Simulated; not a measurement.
This script for a check of PAW against all-electron LAPW of SrMg, space group P-3m1 with the program through its Python package holds a mistake.

`paw_lapw_srmg.py`
```python
"""Checking the PAW result for SrMg with LAPW."""

import dft as az
import numpy as np
from pymatgen.core import Lattice, Structure
from pymatgen.io.ase import AseAtomsAdaptor


def count_gap(report):
    # lowest empty less highest filled band, counting bands; zero where they overlap
    return max(report.get("gap_by_band_count_ev") or 0.0, 0.0)


def main() -> None:
    pmg_structure = Structure(
        Lattice([(4.070183, 0.0, 0.0), (-2.035092, 3.524882, 0.0), (0.0, 0.0, 11.109896)]),
        ["Sr", "Sr", "Mg", "Mg"],
        [
            (2 / 3, 1 / 3, 0.161368),
            (1 / 3, 2 / 3, 0.838632),
            (1 / 3, 2 / 3, 0.408498),
            (2 / 3, 1 / 3, 0.591502),
        ],
    )
    structure = az.Crystal.from_ase(AseAtomsAdaptor.get_atoms(pmg_structure))

    base = (
        structure.calculation()
        .functional("pbesol")
        .kpoints(spacing=0.29)
        .occupations("cold", width=0.15)
        .scf(tolerance=1.0)
        .stress()
        .forces()
        .band_table()
    )
    variants = {
        "PAW": base.pseudopotentials("paw"),
        "LAPW": base.pseudopotentials("all_electron", lapw=True),
    }
    # totals differ by the cores that each treatment holds, so compare what does not depend on them
    rows = []
    for label, variant in variants.items():
        summary = variant.run().report
        levels = np.array(summary["eigenvalues_ev"][0]) - summary["fermi_energy_ev"]
        print(label, "levels at the first k-point near E_F:", np.round(levels[np.abs(levels) < 5], 3))
        rows.append((label, summary["n_electrons"], np.trace(summary["stress_gpa"]) / 3, float(np.abs(summary["forces_ev_ang"]).max()), count_gap(summary)))
    lines = [",".join(["treatment", "electrons in bands", "P GPa", "max force component eV/A", "gap by band count eV"])] + [",".join(f"{v:.4f}" if isinstance(v, float) else str(v) for v in row) for row in rows]
    print("\n".join(lines))
    with open("paw_lapw.csv", "w") as handle:
        handle.write("\n".join(lines) + "\n")


if __name__ == "__main__":
    main()
```

`python paw_lapw_srmg.py` gives:
```text
DeckWarning: basis.ecutwfc = 420 eV, auto-derived from the records' recommended cutoffs: set by Sr (normal level)
DeckWarning: scf.convergence.dr2_threshold = 1e0 eV is looser than this run's default, which is 1e-7 eV or tighter. The error in the forces grows as the threshold's square root, so leave the key out unless less accurate forces are enough
DeckWarning: output.stress: scf.convergence.dr2_threshold = 1e0 eV is looser than the 4e-10 eV advised for a printed stress (1e-10 eV for each atom of the cell: 4). What an SCF threshold leaves in a stress goes as its square root, and in the free energy as [...]
RunWarning: F and its Harris–Foulkes estimate disagree by 1.12e-2 eV at the final density (on a DFT+U run the figure also counts the on-site term, by absolute value) — the energy may not be reliable. Consider tightening scf.convergence.
PAW levels at the first k-point near E_F: [-3.126 -2.899 -0.313  0.506  2.228  2.583  2.583]
DeckWarning: output.stress: scf.convergence.dr2_threshold = 1e0 eV is looser than the 1e-7 eV advised for a printed stress on datasets or a basis made for the crystal, by an estimate of what a threshold leaves in their stress. Set scf.convergence.dr2_threshold to 1e-7 eV or tighter
LAPW levels at the first k-point near E_F: [-3.133 -2.904 -0.316  0.498  2.227  2.583  2.583  2.761  2.761  3.898
  3.898]
treatment,electrons in bands,P GPa,max force component eV/A,gap by band count eV
PAW,40.0000,-0.5600,0.0418,0.0000
LAPW,72.0000,-0.6193,0.0469,0.0000
```
(Warnings from the package without file and line, shortened.)

No error stopped it. What is wrong with the input all the same?

The fault: the SCF tolerance is far too loose. The change:

```diff
--- before
+++ after
@@ -31,3 +31,2 @@
         .occupations("cold", width=0.15)
-        .scf(tolerance=1.0)
         .stress()
```

With that change:

```console
$ python paw_lapw_srmg.py
DeckWarning: basis.ecutwfc = 420 eV, auto-derived from the records' recommended cutoffs: set by Sr (normal level)
PAW levels at the first k-point near E_F: [-3.122 -2.912 -0.316  0.496  2.225  2.577  2.577]
LAPW levels at the first k-point near E_F: [-3.122 -2.911 -0.316  0.495  2.224  2.577  2.577  2.754  2.754  3.892
  3.892]
treatment,electrons in bands,P GPa,max force component eV/A,gap by band count eV
PAW,40.0000,-0.5886,0.0318,0.0000
LAPW,72.0000,-0.5930,0.0310,0.0000
```
(Warnings from the package without file and line.)

Reading the output:
- The computed bands are complete only to about 0.8 eV above the Fermi level.
- For a metal this k-point mesh is coarse: on a finer one energies can move by several to tens of meV an atom and pressures by half a GPa or more, differences at one mesh by less.
- A gap by band count of zero or less means overlapping bands, a metal.
- The structure comes from a database of computed cells and needn't be a stable or known phase.
- Gaps and levels are Kohn-Sham values on a finite set of k-points, without spin-orbit coupling.
- Pressure is positive in compression; the treatments may keep other shells as core, so totals and counts of electrons can differ.
- Run time: 20 s on 1 thread of Arm Neoverse V1, with other jobs on the host, peak memory 0.51 GiB.
